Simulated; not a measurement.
# CHGeN (singlet): one geometry, many settings

What do other methods and options give for CHGeN (singlet) at this geometry, and how long do they take?

The runs use an electronic-structure code, Gaussian basis; the settings change from run to run.

14 further runs of the same task are left out: 5 that didn't finish, 9 set aside as unsound or not needed. Runs told in other sessions of the task aren't counted.

## 1. The system

The geometry is a PBE0/def2-TZVP stationary point (not a proven minimum). No spin-orbit coupling is included. The filled d shell of Ge may be among the frozen orbitals whatever the setting's name suggests.

4 atoms, charge 0, spin multiplicity 1.

Atoms are counted from 1 here; the program's logs count them from 0.

Bond lengths: C1–N2 1.176 Å, N2–Ge3 1.876 Å, Ge3–H4 1.594 Å. Angles: C1–N2–Ge3 169.3°, N2–Ge3–H4 92.2°.

Coordinates:

```mol
CHGeN
  3D, bonds by distance, orders not assigned

  4  3  0  0  0  0  0  0  0  0999 V2000
    0.0000   -0.0254    2.4120 C   0  0
    0.0000    0.1047    1.2433 N   0  0
    0.0000   -0.0375   -0.6273 Ge  0  0
    0.0000    1.5464   -0.8081 H   0  0
  1  2  8  0
  2  3  8  0
  3  4  8  0
M  END
```

## 2. CASCI(2,7)/STO-3G

in.yaml

```yaml
crystal:
  periodic: [false, false, false]
  atoms:
    - {symbol: C, position_ang: [0.000000, -0.025393, 2.411996]}
    - {symbol: N, position_ang: [0.000000, 0.104738, 1.243296]}
    - {symbol: Ge, position_ang: [0.000000, -0.037454, -0.627336]}
    - {symbol: H, position_ang: [0.000000, 1.546360, -0.808140]}
basis:
  gaussian: {orbitals: STO-3G}
correlation: {active_space: {window: {electrons: 2, orbitals: 7}, fixed_orbitals: true, states: [{multiplicity: 1, weights: [0.5, 1]}]}}
```

On the command line:

```sh
$ dft run in.yaml --threads 1 --pin off --events-out ev --progress --plain --max-ram 2393MiB
```

The log of the run:

```text
Functional definition: HF
  name "HF"
  cite "Fock, Z. Phys. 61, 126 (1930) doi:10.1007/BF01340294"
  parent pbe
  exchange = exact_x
  correlation = 0
418 factors; integrals over basis functions are off by at most 3.6e-8 eV
mean field evaluation 1: about -58324.5682 eV, gradient 8.8e0 eV
mean field evaluation 2: about -58324.5936 eV, gradient 8.6e0 eV
mean field evaluation 4: about -58324.9785 eV, gradient 1.9e0 eV
mean field evaluation 8: about -58324.9895 eV, gradient 7.7e-3 eV
mean field -58324.98947152 eV, -2143.4038289805 hartree, gradient 8.4e-6 eV, S^2 0.000000; 0 other end points of the search recorded, 0 dependent functions left out
reference -58324.98947152 eV, -2143.4038289805 hartree; 23, 23 occupied and 6, 6 virtual orbitals, 418 factors
state -58325.29803298 eV, -2143.4151684050 hartree
state -58321.12155297 eV, -2143.2616855956 hartree
Total energy: -58322.51371297 eV, -2143.3128465321 hartree
```

Run time: 0.15 s. Hardware: 1 thread of Arm Neoverse V2, shared host.

From the report: 29 determinants; active occupations (of the averaged states) 1.32, 0.67, 0.00, 0.00, 0.00, 0.00, 0.00.

## 3. MP2 on RHF/6-31G

Edit in.yaml of step 2 so:

```diff
@@ -8,3 +8,5 @@
 basis:
-  gaussian: {orbitals: STO-3G}
-correlation: {active_space: {window: {electrons: 2, orbitals: 7}, fixed_orbitals: true, states: [{multiplicity: 1, weights: [0.5, 1]}]}}
+  gaussian: {orbitals: 6-31G}
+magnetization: {spin_polarized: false}
+correlation: {method: mp2, electrons: all}
+accuracy: high
```

The command is unchanged.

The log of the run:

```text
Functional definition: HF
  name "HF"
  cite "Fock, Z. Phys. 61, 126 (1930) doi:10.1007/BF01340294"
  parent pbe
  exchange = exact_x
  correlation = 0
946 factors; integrals over basis functions are off by at most 6.1e-9 eV
mean field evaluation 1: about -58988.6946 eV, gradient 2.2e1 eV
mean field evaluation 2: about -58988.7750 eV, gradient 2.2e1 eV
mean field evaluation 4: about -58990.0091 eV, gradient 3.2e0 eV
mean field evaluation 8: about -58990.0446 eV, gradient 2.3e-4 eV
mean field evaluation 16: about -58990.0446 eV, gradient 2.0e-8 eV
mean field -58990.04458804 eV, -2167.8441537222 hartree, gradient 2.0e-8 eV, S^2 0.000000; 0 other end points of the search recorded, 0 dependent functions left out
reference -58990.04458804 eV, -2167.8441537222 hartree; 23, 23 occupied and 26, 26 virtual orbitals, 946 factors
second order -12.06526257 eV of doubles, -0.00000000 eV of singles
Total energy: -59002.10985061 eV, -2168.2875439435 hartree
```

Wall time 0.87 s (1 thread of Arm Neoverse V2, shared host).

## 4. CCSD(T) on RHF/cc-pVDZ

Edit in.yaml of step 3 so:

```diff
@@ -8,5 +8,4 @@
 basis:
-  gaussian: {orbitals: 6-31G}
+  gaussian: {orbitals: cc-pVDZ}
 magnetization: {spin_polarized: false}
-correlation: {method: mp2, electrons: all}
-accuracy: high
+correlation: {method: ccsd_t, electrons: valence}
```

Launched as before.

The log of the run, shortened:

```text
Functional definition: HF
  name "HF"
  cite "Fock, Z. Phys. 61, 126 (1930) doi:10.1007/BF01340294"
  parent pbe
[...]
642 factors; integrals over basis functions are off by at most 1.1e-3 eV
[...]
mean field -58999.68119853 eV, -2168.1982926258 hartree, gradient 1.1e-6 eV, S^2 0.000000; 0 other end points of the search recorded, 0 dependent functions left out; unrestricted orbitals would lower it
11 core orbitals not correlated: weight in the atoms' cores, before any rotation towards them, 1.000 or more for the frozen orbitals, at most 0.000 for the correlated occupied ones
reference -58999.68119853 eV, -2168.1982926258 hartree; 12, 12 occupied and 37, 37 virtual orbitals, 642 factors
second order -9.61371578 eV of doubles, -0.00000000 eV of singles
cycle   1  -9.81711192 eV  change   -2.0e-1 eV  update   1.0e-1
[...]
cycle   9  -10.33868257 eV  change    2.5e-6 eV  update   2.0e-5
perturbative correction -0.43436380 eV, -0.0159625753 hartree
Total energy: -59010.45424491 eV, -2168.5941947779 hartree
```

Wall time 1.3 s (1 thread of Arm Neoverse V2, shared host).

From the report: correlation -10.7730 eV; T1 0.014; largest double amplitude 0.07.

## 5. CASCI(2,2)/STO-3G

Edit in.yaml of step 4 so:

```diff
@@ -8,4 +8,4 @@
 basis:
-  gaussian: {orbitals: cc-pVDZ}
-magnetization: {spin_polarized: false}
-correlation: {method: ccsd_t, electrons: valence}
+  gaussian: {orbitals: STO-3G}
+correlation: {active_space: {window: {electrons: 2, orbitals: 2}, fixed_orbitals: true, states: [{multiplicity: 1, weights: [1, 1]}, {multiplicity: 3, weights: [1]}], root: 0}}
+output: {forces: true}
```

Same command.

The log of the run, shortened:

```text
Functional definition: HF
  name "HF"
  cite "Fock, Z. Phys. 61, 126 (1930) doi:10.1007/BF01340294"
  parent pbe
[...]
418 factors; integrals over basis functions are off by at most 3.6e-8 eV
[...]
mean field -58324.98947152 eV, -2143.4038289805 hartree, gradient 8.4e-6 eV, S^2 0.000000; 0 other end points of the search recorded, 0 dependent functions left out
reference -58324.98947152 eV, -2143.4038289805 hartree; 23, 23 occupied and 6, 6 virtual orbitals, 418 factors
state -58325.11131161 eV, -2143.4083065214 hartree
state -58321.07256144 eV, -2143.2598851899 hartree
state -58323.12223569 eV, -2143.3352093295 hartree
[...]
Total energy: -58325.11131161 eV, -2143.4083065214 hartree
Atom 0 at     0.000000    -0.025393     2.411996 Å, force    -0.000000     0.120090     0.078409 eV/Å
Atom 1 at     0.000000     0.104738     1.243296 Å, force     0.000000    -0.444800    -2.504626 eV/Å
Atom 2 at     0.000000    -0.037454    -0.627336 Å, force    -0.000000     2.513678     2.246964 eV/Å
Atom 3 at     0.000000     1.546360    -0.808140 Å, force     0.000000    -2.188968     0.179253 eV/Å
Dipole moment:     0.000000     0.020882    -0.693870 e Å
```

Wall time 0.36 s (1 thread of Arm Neoverse V2, shared host).

From the report: 2 determinants; active occupations (of the averaged states) 1.32, 0.68.

## 6. CISD/STO-3G

Edit in.yaml of step 5 so:

```diff
@@ -9,3 +9,2 @@
   gaussian: {orbitals: STO-3G}
-correlation: {active_space: {window: {electrons: 2, orbitals: 2}, fixed_orbitals: true, states: [{multiplicity: 1, weights: [1, 1]}, {multiplicity: 3, weights: [1]}], root: 0}}
-output: {forces: true}
+correlation: {active_space: {ras: {orbitals: [7, 0, 6], electrons: 14, max_holes: 2, max_particles: 2}, fixed_orbitals: true}}
```

The command is unchanged.

The log of the run:

```text
Functional definition: HF
  name "HF"
  cite "Fock, Z. Phys. 61, 126 (1930) doi:10.1007/BF01340294"
  parent pbe
  exchange = exact_x
  correlation = 0
328 factors; integrals over basis functions are off by at most 3.0e-5 eV
mean field evaluation 1: about -58324.5730 eV, gradient 8.8e0 eV
mean field evaluation 2: about -58324.5931 eV, gradient 8.7e0 eV
mean field evaluation 4: about -58324.9790 eV, gradient 1.9e0 eV
mean field evaluation 8: about -58324.9893 eV, gradient 7.7e-3 eV
mean field -58324.98930901 eV, -2143.4038230086 hartree, gradient 8.9e-6 eV, S^2 0.000000; 0 other end points of the search recorded, 0 dependent functions left out
reference -58324.98930901 eV, -2143.4038230086 hartree; 23, 23 occupied and 6, 6 virtual orbitals, 328 factors
state -58328.38955431 eV, -2143.5287797183 hartree
Total energy: -58328.38955431 eV, -2143.5287797183 hartree
```

Run time: 0.24 s. Hardware: 1 thread of Arm Neoverse V2, shared host.

From the report: 1,291 determinants.

## 7. CASCI(4,2)/STO-3G

Edit in.yaml of step 6 so:

```diff
@@ -9,2 +9,3 @@
   gaussian: {orbitals: STO-3G}
-correlation: {active_space: {ras: {orbitals: [7, 0, 6], electrons: 14, max_holes: 2, max_particles: 2}, fixed_orbitals: true}}
+correlation: {active_space: {window: {electrons: 4, orbitals: 2}, fixed_orbitals: true}}
+accuracy: high
```

The command is unchanged.

The log of the run:

```text
Functional definition: HF
  name "HF"
  cite "Fock, Z. Phys. 61, 126 (1930) doi:10.1007/BF01340294"
  parent pbe
  exchange = exact_x
  correlation = 0
432 factors; integrals over basis functions are off by at most 3.3e-9 eV
mean field evaluation 1: about -58324.5556 eV, gradient 8.8e0 eV
mean field evaluation 2: about -58324.5951 eV, gradient 8.6e0 eV
mean field evaluation 4: about -58324.9785 eV, gradient 1.9e0 eV
mean field evaluation 8: about -58324.9895 eV, gradient 1.0e-2 eV
mean field -58324.98947157 eV, -2143.4038289824 hartree, gradient 3.2e-8 eV, S^2 0.000000; 0 other end points of the search recorded, 0 dependent functions left out
reference -58324.98947157 eV, -2143.4038289824 hartree; 23, 23 occupied and 6, 6 virtual orbitals, 432 factors
state -58324.98947157 eV, -2143.4038289824 hartree
Total energy: -58324.98947157 eV, -2143.4038289824 hartree
```

Run time: 0.18 s. Hardware: 1 thread of Arm Neoverse V2, shared host.

From the report: 1 determinant; active occupations 2.00, 2.00. With so small a space the active step adds no correlation: the energy is the mean field's.

## 8. CASSCF(2,5)/6-31G

Edit in.yaml of step 7 so:

```diff
@@ -8,4 +8,3 @@
 basis:
-  gaussian: {orbitals: STO-3G}
-correlation: {active_space: {window: {electrons: 4, orbitals: 2}, fixed_orbitals: true}}
-accuracy: high
+  gaussian: {orbitals: 6-31G}
+correlation: {active_space: {window: {electrons: 2, orbitals: 5}, states: [{multiplicity: 1, weights: [1, 1]}, {multiplicity: 3, weights: [1]}]}}
```

Launched as before.

The log of the run:

```text
Functional definition: HF
  name "HF"
  cite "Fock, Z. Phys. 61, 126 (1930) doi:10.1007/BF01340294"
  parent pbe
  exchange = exact_x
  correlation = 0
930 factors; integrals over basis functions are off by at most 7.6e-8 eV
mean field evaluation 1: about -58988.7031 eV, gradient 2.2e1 eV
mean field evaluation 2: about -58988.7766 eV, gradient 2.2e1 eV
mean field evaluation 4: about -58990.0093 eV, gradient 3.2e0 eV
mean field evaluation 8: about -58990.0446 eV, gradient 2.3e-4 eV
mean field -58990.04458796 eV, -2167.8441537191 hartree, gradient 1.7e-6 eV, S^2 0.000000; 0 other end points of the search recorded, 0 dependent functions left out
reference -58990.04458796 eV, -2167.8441537191 hartree; 23, 23 occupied and 26, 26 virtual orbitals, 930 factors
state -58990.40361528 eV, -2167.8573477300 hartree
state -58986.84830388 eV, -2167.7266924458 hartree
state -58988.55785345 eV, -2167.7895172335 hartree
Total energy: -58988.60325754 eV, -2167.7911858031 hartree
```

It took 3.3 s on 1 thread of Arm Neoverse V2, shared host.

From the report: 25 determinants; active occupations (of the averaged states) 1.32, 0.67, 0.01, 0.00, 0.00.

## 9. BCCD(T) on RHF/cc-pVDZ

Edit in.yaml of step 8 so:

```diff
@@ -8,3 +8,5 @@
 basis:
-  gaussian: {orbitals: 6-31G}
-correlation: {active_space: {window: {electrons: 2, orbitals: 5}, states: [{multiplicity: 1, weights: [1, 1]}, {multiplicity: 3, weights: [1]}]}}
+  gaussian: {orbitals: cc-pVDZ}
+magnetization: {spin_polarized: false}
+correlation: {method: bccd_t, electrons: outside_noble_gas}
+accuracy: high
```

The command is unchanged.

The log of the run, shortened:

```text
Functional definition: HF
  name "HF"
  cite "Fock, Z. Phys. 61, 126 (1930) doi:10.1007/BF01340294"
  parent pbe
[...]
1254 factors; integrals over basis functions are off by at most 4.4e-9 eV
[...]
mean field -58999.68135977 eV, -2168.1982985511 hartree, gradient 1.2e-8 eV, S^2 0.000000; 0 other end points of the search recorded, 0 dependent functions left out; unrestricted orbitals would lower it
16 core orbitals not correlated: weight in the atoms' cores, before any rotation towards them, 0.999 or more for the frozen orbitals, at most 0.001 for the correlated occupied ones
reference -58999.68135977 eV, -2168.1982985511 hartree; 7, 7 occupied and 37, 37 virtual orbitals, 1254 factors
second order -9.13791000 eV of doubles, -0.00000000 eV of singles
cycle   1  -9.36855381 eV  change   -2.3e-1 eV  update   1.0e-1
[...]
cycle  23  -9.84121056 eV  change   1.7e-10 eV  update   1.2e-9
perturbative correction -0.43512558 eV, -0.0159905702 hartree
Total energy: -59009.95769591 eV, -2168.5759469386 hartree
```

Run time: 2.7 s. Hardware: 1 thread of Arm Neoverse V2, shared host.

From the report: correlation -10.2763 eV; largest double amplitude 0.07.

## 10. CISD/aug-cc-pVDZ

Edit in.yaml of step 9 so:

```diff
@@ -8,5 +8,3 @@
 basis:
-  gaussian: {orbitals: cc-pVDZ}
-magnetization: {spin_polarized: false}
-correlation: {method: bccd_t, electrons: outside_noble_gas}
-accuracy: high
+  gaussian: {orbitals: aug-cc-pVDZ}
+correlation: {active_space: {ras: {orbitals: [7, 0, 68], electrons: 14, max_holes: 2, max_particles: 2}, fixed_orbitals: true}}
```

Same command.

The log of the run:

```text
Functional definition: HF
  name "HF"
  cite "Fock, Z. Phys. 61, 126 (1930) doi:10.1007/BF01340294"
  parent pbe
  exchange = exact_x
  correlation = 0
965 factors; integrals over basis functions are off by at most 6.8e-4 eV
mean field evaluation 1: about -58997.7356 eV, gradient 2.8e1 eV
mean field evaluation 2: about -58997.7379 eV, gradient 2.8e1 eV
mean field evaluation 4: about -58999.8021 eV, gradient 3.9e0 eV
mean field evaluation 8: about -58999.8517 eV, gradient 2.2e-4 eV
mean field -58999.85172167 eV, -2168.2045592357 hartree, gradient 2.1e-6 eV, S^2 0.000000; 0 other end points of the search recorded, 0 dependent functions left out
reference -58999.85172167 eV, -2168.2045592357 hartree; 23, 23 occupied and 68, 68 virtual orbitals, 965 factors
state -59008.96944913 eV, -2168.5396295396 hartree
Total energy: -59008.96944913 eV, -2168.5396295396 hartree
```

Wall time 7 s (1 thread of Arm Neoverse V2, shared host); peak memory 0.32 GiB.

From the report: 171,209 determinants.

## 11. All runs side by side

| level | correlated | functions | energy (eV) | time |
| --- | --- | --- | --- | --- |
| CASCI(2,7)/STO-3G (mean of several states) |  | 29 | -58322.5137 | 0.15 s |
| MP2 on RHF/6-31G | all | 49 | -59002.1099 | 0.87 s |
| CCSD(T) on RHF/cc-pVDZ | valence | 60 | -59010.4542 | 1.3 s |
| CASCI(2,2)/STO-3G (lowest root of an average) |  | 29 | -58325.1113 | 0.36 s |
| CISD/STO-3G | outside noble gas | 29 | -58328.3896 | 0.24 s |
| CASCI(4,2)/STO-3G |  | 29 | -58324.9895 | 0.18 s |
| CASSCF(2,5)/6-31G (mean of several states) |  | 49 | -58988.6033 | 3.3 s |
| BCCD(T) on RHF/cc-pVDZ | outside noble gas | 60 | -59009.9577 | 2.7 s |
| CISD/aug-cc-pVDZ | outside noble gas | 91 | -59008.9694 | 7 s |

## 12. Summary of results

| quantity | value |
| --- | --- |
| runs | 9 |
| quickest | CASCI(2,7)/STO-3G (mean of several states), 0.15 s |
| slowest | CISD/aug-cc-pVDZ, 7 s |

What this shows: Total energies in different bases, with other cores or another treatment of relativity can't be set against each other. «valence» and «outside noble gas» are the program's key words; the logs give how many orbitals each freezes, and for Ga to Kr the 3d shell needn't follow the word's plain sense. CISD/aug-cc-pVDZ took 47 times as long as CASCI(2,7)/STO-3G (mean of several states); the jobs differ in more than the method.
